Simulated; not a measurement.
# CH₆BNS: single points with varied inputs, part 2 of 2

Gaussian basis; the settings change from run to run.

**7. wB97X/def2-SVP**

in.yaml reads:

```yaml
crystal:
  periodic: [false, false, false]
  atoms:
    - {symbol: B, position_ang: [-1.433323, 0.936857, 0.093316]}
    - {symbol: N, position_ang: [-0.123129, 0.528296, 0.292959]}
    - {symbol: C, position_ang: [0.389368, -0.796699, 0.095906]}
    - {symbol: S, position_ang: [1.559535, -0.976988, -1.286993]}
    - {symbol: H, position_ang: [-2.239567, 0.125481, -0.261166]}
    - {symbol: H, position_ang: [-1.716564, 2.081629, 0.289229]}
    - {symbol: H, position_ang: [0.575971, 1.201151, 0.569388]}
    - {symbol: H, position_ang: [-0.443989, -1.455976, -0.145832]}
    - {symbol: H, position_ang: [0.872863, -1.179223, 0.996610]}
    - {symbol: H, position_ang: [2.641837, -0.515729, -0.640518]}
basis:
  gaussian: {orbitals: def2-SVP}
hamiltonian: {xc: {name: wB97X}}
output: {forces: true}
```

The run is started by

```sh
$ dft run in.yaml --threads 2 --pin off --events-out ev --progress --plain --max-ram 4352MiB
```

Output, shortened:

```text
Functional definition: wB97X
  name "wB97X"
  cite "Chai & Head-Gordon, J. Chem. Phys. 128, 084106 (2008) doi:10.1063/1.2834918"
  cite "Becke, J. Chem. Phys. 107, 8554 (1997) doi:10.1063/1.475007"
[...]
  # The coefficients of nought are those of the uniform gas.
[...]
      + exact_x_lr(omega)
[...]
      + integral(e_c_pw_opposite_spin*poly(b97_u_opposite, 1, cos1, cos2, cos3, cos4))
903 factors; integrals over basis functions are off by at most 1.3e-3 eV
277 factors; integrals over basis functions are off by at most 1.4e-5 eV
[...]
mean field -14130.39831235 eV, -519.2825600507 hartree, gradient 2.3e-5 eV, S^2 0.000000; 0 other end points of the search recorded, 0 dependent functions left out
[...]
reference -14130.39828388 eV, -519.2825590047 hartree; 20, 20 occupied and 70, 70 virtual orbitals, 903 factors
Total energy: -14130.39828388 eV, -519.2825590047 hartree
Atom 0 at    -1.433323     0.936857     0.093316 Å, force     0.009339     0.029794    -0.002570 eV/Å
Atom 1 at    -0.123129     0.528296     0.292959 Å, force     0.058112    -0.140460     0.010991 eV/Å
Atom 2 at     0.389368    -0.796699     0.095906 Å, force     0.171838     0.164459    -0.241902 eV/Å
Atom 3 at     1.559535    -0.976988    -1.286993 Å, force    -0.051053    -0.046853    -0.080283 eV/Å
Atom 4 at    -2.239567     0.125481    -0.261166 Å, force    -0.231114    -0.209694    -0.093825 eV/Å
Atom 5 at    -1.716564     2.081629     0.289229 Å, force    -0.090485     0.312381     0.048679 eV/Å
Atom 6 at     0.575971     1.201151     0.569388 Å, force     0.167253     0.195473     0.081234 eV/Å
Atom 7 at    -0.443989    -1.455976    -0.145832 Å, force    -0.232161    -0.214852    -0.037923 eV/Å
Atom 8 at     0.872863    -1.179223     0.996610 Å, force     0.109566    -0.130308     0.277647 eV/Å
Atom 9 at     2.641837    -0.515729    -0.640518 Å, force     0.088706     0.040059     0.037951 eV/Å
Dipole moment:     0.346384    -0.006475     0.346481 e Å
```

Run time: 5.5 s. Hardware: 2 threads of Intel Xeon Platinum 8375C at 2.90GHz, shared host.

Largest force 0.339 eV/Å, dipole 2.35 D.

**8. r2SCAN50/ANO-RCC-VTZP**

This run has multiplicity 3, restricted open-shell orbitals, atoms shaken by 0.15 Å, D3(BJ) dispersion.

in.yaml reads:

```yaml
crystal:
  periodic: [false, false, false]
  atoms:
    - {symbol: B, position_ang: [-1.338020, 0.992496, -0.074533]}
    - {symbol: N, position_ang: [-0.059051, 0.659503, -0.055088]}
    - {symbol: C, position_ang: [0.517717, -0.775478, -0.051704]}
    - {symbol: S, position_ang: [1.456689, -0.741179, -1.341211]}
    - {symbol: H, position_ang: [-2.313869, 0.076025, -0.377222]}
    - {symbol: H, position_ang: [-1.644367, 1.903042, 0.248065]}
    - {symbol: H, position_ang: [0.504185, 0.986420, 0.518474]}
    - {symbol: H, position_ang: [-0.185613, -1.497575, -0.110650]}
    - {symbol: H, position_ang: [0.667588, -0.938560, 0.998902]}
    - {symbol: H, position_ang: [2.644887, -0.558519, -0.897993]}
basis:
  gaussian: {orbitals: ANO-RCC-VTZP}
magnetization: {spin_polarized: false, initial_magnetization: 2}
hamiltonian: {xc: {name: r2SCAN50}, dispersion: d3bj}
```

Same command.

Output, shortened:

```text
Warning: the engine holds no damping parameters fitted to this dispersion correction and functional, so the run takes those fitted to r2scan50 beside the three-body term, which d3bj leaves out (hamiltonian.dispersion, under Limitations)
Functional definition: r2SCAN50
  name "r2SCAN50"
  cite "Bursch, Neugebauer, Ehlert & Grimme, J. Chem. Phys. 156, 134105 (2022) doi:10.1063/5.0086040"
  cite "Furness, Kaplan, Ning, Perdew & Sun, J. Phys. Chem. Lett. 11, 8208 (2020) doi:10.1021/acs.jpclett.0c02405"
  cite "Furness, Kaplan, Ning, Perdew & Sun, J. Phys. Chem. Lett. 11, 9248 (2020) doi:10.1021/acs.jpclett.0c03077"
  parent r2scan
[...]
1590 factors; their error is unknown
[...]
mean field -14157.75714731 eV, -520.2879786912 hartree, gradient 1.4e-5 eV, S^2 2.000000; 6 other end points of the search recorded, 0 dependent functions left out
reference -14157.75716769 eV, -520.2879794401 hartree; 21, 19 occupied and 187, 189 virtual orbitals, 1590 factors
Total energy: -14157.82738677 eV, -520.2905599436 hartree
Relativity: scalar
```

Run time: 62 s. Hardware: 2 threads of Intel Xeon Platinum 8375C at 2.90GHz, shared host; peak memory 1 GiB.

**9. B3LYP/6-31++G****

This run has unrestricted orbitals, D4 dispersion, high accuracy.

in.yaml reads:

```yaml
crystal:
  periodic: [false, false, false]
  atoms:
    - {symbol: B, position_ang: [-1.433323, 0.936857, 0.093316]}
    - {symbol: N, position_ang: [-0.123129, 0.528296, 0.292959]}
    - {symbol: C, position_ang: [0.389368, -0.796699, 0.095906]}
    - {symbol: S, position_ang: [1.559535, -0.976988, -1.286993]}
    - {symbol: H, position_ang: [-2.239567, 0.125481, -0.261166]}
    - {symbol: H, position_ang: [-1.716564, 2.081629, 0.289229]}
    - {symbol: H, position_ang: [0.575971, 1.201151, 0.569388]}
    - {symbol: H, position_ang: [-0.443989, -1.455976, -0.145832]}
    - {symbol: H, position_ang: [0.872863, -1.179223, 0.996610]}
    - {symbol: H, position_ang: [2.641837, -0.515729, -0.640518]}
basis:
  gaussian: {orbitals: "6-31++G**"}
magnetization: {spin_polarized: true, initial_magnetization: 0}
hamiltonian: {xc: {name: B3LYP}, dispersion: d4}
accuracy: high
output: {forces: true}
```

The command is unchanged.

Output, shortened:

```text
Functional definition: B3LYP
  name "B3LYP"
  cite "Stephens, Devlin, Chabalowski & Frisch, J. Phys. Chem. 98, 11623 (1994) doi:10.1021/j100096a001"
  cite "Becke, Phys. Rev. A 38, 3098 (1988) doi:10.1103/PhysRevA.38.3098"
  cite "Lee, Yang & Parr, Phys. Rev. B 37, 785 (1988) doi:10.1103/PhysRevB.37.785"
  cite "Vosko, Wilk & Nusair, Can. J. Phys. 58, 1200 (1980) doi:10.1139/p80-159"
[...]
2525 factors; integrals over basis functions are off by at most 4.1e-9 eV
[...]
mean field -14137.67800382 eV, -519.5500837782 hartree, gradient 8.8e-8 eV, S^2 0.000000; 0 other end points of the search recorded, 0 dependent functions left out
[...]
reference -14137.67804953 eV, -519.5500854577 hartree; 20, 20 occupied and 96, 96 virtual orbitals, 2525 factors
Total energy: -14137.96697322 eV, -519.5607032075 hartree
Atom 0 at    -1.433323     0.936857     0.093316 Å, force    -0.396083     0.165000    -0.054497 eV/Å
Atom 1 at    -0.123129     0.528296     0.292959 Å, force     0.070654     0.101018     0.070314 eV/Å
Atom 2 at     0.389368    -0.796699     0.095906 Å, force    -0.150380    -0.294481     0.239946 eV/Å
Atom 3 at     1.559535    -0.976988    -1.286993 Å, force     0.235056    -0.130418    -0.509963 eV/Å
Atom 4 at    -2.239567     0.125481    -0.261166 Å, force     0.013138     0.034352     0.011342 eV/Å
Atom 5 at    -1.716564     2.081629     0.289229 Å, force    -0.002738    -0.035488    -0.008307 eV/Å
Atom 6 at     0.575971     1.201151     0.569388 Å, force     0.121483     0.153269     0.072826 eV/Å
Atom 7 at    -0.443989    -1.455976    -0.145832 Å, force    -0.047384    -0.039118     0.014359 eV/Å
Atom 8 at     0.872863    -1.179223     0.996610 Å, force     0.008794    -0.020936     0.097368 eV/Å
Atom 9 at     2.641837    -0.515729    -0.640518 Å, force     0.147460     0.066804     0.066611 eV/Å
Dipole moment:     0.307623     0.001216     0.353280 e Å
```

Wall time 18 s (2 threads of Intel Xeon Platinum 8375C at 2.90GHz, shared host); peak memory 0.65 GiB.

Largest force 0.576 eV/Å, dipole 2.25 D, ⟨S²⟩ 0.000.

**10. BLYP/def2-TZVP**

Set apart from the defaults: coordinates scaled by 0.96, density fitting with def2-universal-jkfit, D3(BJ) with three-body dispersion.

in.yaml reads:

```yaml
crystal:
  periodic: [false, false, false]
  atoms:
    - {symbol: B, position_ang: [-1.375990, 0.899383, 0.089583]}
    - {symbol: N, position_ang: [-0.118204, 0.507164, 0.281241]}
    - {symbol: C, position_ang: [0.373793, -0.764831, 0.092070]}
    - {symbol: S, position_ang: [1.497154, -0.937908, -1.235513]}
    - {symbol: H, position_ang: [-2.149984, 0.120462, -0.250719]}
    - {symbol: H, position_ang: [-1.647902, 1.998364, 0.277660]}
    - {symbol: H, position_ang: [0.552932, 1.153105, 0.546612]}
    - {symbol: H, position_ang: [-0.426230, -1.397737, -0.139998]}
    - {symbol: H, position_ang: [0.837948, -1.132054, 0.956745]}
    - {symbol: H, position_ang: [2.536163, -0.495099, -0.614898]}
basis:
  gaussian: {orbitals: def2-TZVP, fitting: {mean_field: def2-universal-jkfit}}
hamiltonian: {xc: {name: BLYP}, dispersion: d3bjatm}
```

Same command.

Output:

```text
Functional definition: BLYP
  name "BLYP"
  cite "Becke, Phys. Rev. A 38, 3098 (1988) doi:10.1103/PhysRevA.38.3098"
  cite "Lee, Yang & Parr, Phys. Rev. B 37, 785 (1988) doi:10.1103/PhysRevB.37.785"
  parameter beta = 0.0042
  parameter a = 0.04918
  parameter b = 0.132
  parameter c = 0.2533
  parameter d = 0.349
  exchange = b88_x(beta = beta)
  correlation = lyp_c(a = a, b = b, c = c, d = d)
463 factors; integrals over basis functions are off by at most 4.6e-1 eV
mean field evaluation 1: about -14123.1316 eV, gradient 7.8e1 eV
mean field evaluation 2: about -14079.1711 eV, gradient 1.5e2 eV
mean field evaluation 4: about -14136.0794 eV, gradient 1.2e1 eV
mean field evaluation 8: about -14136.4438 eV, gradient 2.0e-1 eV
mean field evaluation 16: about -14136.4439 eV, gradient 4.7e-5 eV
mean field -14136.44388020 eV, -519.5047305717 hartree, gradient 4.7e-5 eV, S^2 0.000000; 0 other end points of the search recorded, 0 dependent functions left out
reference -14136.44423041 eV, -519.5047434415 hartree; 20, 20 occupied and 146, 146 virtual orbitals, 463 factors
Total energy: -14136.87248395 eV, -519.5204814687 hartree
```

It took 2.4 s on 2 threads of Intel Xeon Platinum 8375C at 2.90GHz, shared host.

**11. All runs side by side**

| level | charge | multiplicity | geometry | functions | energy (eV) | time |
| --- | --- | --- | --- | --- | --- | --- |
| revPBE0/ANO-RCC-VTZP | 0 | 1 | shaken | 208 | -14161.740 | 14 s |
| r2SCAN50/def2-mTZVP | 0 | 1 | relaxed | 97 | -14134.542 | 4 s |
| wB97/def2-TZVPP | 0 | 1 | relaxed | 219 | -14138.012 | 2.8 s |
| RPA/cc-pVTZ-DK | 1 | 2 | relaxed | 208 | -14142.058 | 20 s |
| PBEsol/cc-pVDZ | 0 | 3 | relaxed, point charge | 90 | -14118.505 | 7.5 s |
| wB97X/def2-SVP | 0 | 1 | relaxed | 90 | -14130.398 | 5.5 s |
| r2SCAN50/ANO-RCC-VTZP | 0 | 3 | shaken | 208 | -14157.827 | 62 s |
| B3LYP/6-31++G** | 0 | 1 | relaxed | 116 | -14137.967 | 18 s |
| BLYP/def2-TZVP | 0 | 1 | scaled | 166 | -14136.872 | 2.4 s |

**12. What came out**

The summary covers parts 1 to 2.

| quantity | value |
| --- | --- |
| runs | 9 |
| quickest | BLYP/def2-TZVP, 2.4 s |
| slowest | r2SCAN50/ANO-RCC-VTZP, 62 s |
| spread of total energies, same state and geometry | 7.6 eV |
| dipole, same state and geometry | 2.25 to 2.35 D |

What this shows: r2SCAN50/ANO-RCC-VTZP took 26 times as long as BLYP/def2-TZVP. The jobs differ in tasks and options as well as level. The totals spread over 8 eV; they can't be compared across methods or bases. At the PBE0-D4/def2-TZVP geometry and in the same state, runs without warnings or point charges leave forces up to 0.58 eV/Å (B3LYP/6-31++G**), against 9.9 eV/Å where the atoms were moved. At that geometry and state the dipole changes by 5 % between the lowest and highest value.
